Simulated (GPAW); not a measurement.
Input of a GPAW 26.7.0 run:

File run.py:

```python
from ase import Atoms
from ase.filters import FrechetCellFilter
from ase.io import write
from ase.optimize import BFGS
from ase.units import GPa
from gpaw import GPAW, PW, setup_paths

setup_paths.insert(0, '.')

atoms = Atoms(['Rh', 'Mo'],
              cell=[[2.7954327564, 0.0, 0.0],
                    [-1.3977163782, 2.4209157816, 0.0],
                    [0.0, 0.0, 4.437367]],
              scaled_positions=[[0.3333333333, 0.6666666667, 0.0],
                                [0.0, 0.0, 0.5]],
              pbc=True)

calc = GPAW(mode=PW(600),
            xc='PBEsol',
            kpts={'size': (8, 8, 5), 'gamma': True},
            occupations={'name': 'fermi-dirac', 'width': 0.05},
            nbands=28,
            convergence={'density': 1e-05, 'forces': 0.0001},
            maxiter=150,
            txt='gpaw.txt')
atoms.calc = calc
opt = BFGS(FrechetCellFilter(atoms, scalar_pressure=10 * GPa), trajectory='relax.traj', logfile='-')
done = opt.run(fmax=0.02, steps=60)
calc.write('gs.gpw')
write('result.traj', atoms)
print('Converged:', done)
print('Cell:', atoms.cell.cellpar().round(4))
print('Volume:', round(atoms.get_volume(), 4))
print(atoms.get_scaled_positions().round(5))
```

Potentials or basis: PAW data sets generated in the run's folder for this functional, pw.

Launch:

```sh
$ gpaw-setup -f PBEsol Mo Rh
$ OMP_NUM_THREADS=1 python run.py
```

(1) What does it give for the space group after relaxing (to 0.05 Å)?

(2) Predict the relaxed cell.

(3) Estimate the band gap on the k mesh.

Results:

(1) P-6m2 (No. 187).

(2) a = 2.725 Å, b = 2.725 Å, c = 4.321 Å, α = 90.00°, β = 90.00°, γ = 120.00°.

(3) none (metal or under the smearing width).

Caveat: the real-space grid changes only in steps as the cell moves.

Time and hardware: the PBEsol cell relaxation behind this (2 atoms in its input) took 41 s of wall time on one thread of Intel Xeon 6975P-C (Granite Rapids). The host was shared, so the time is rough.
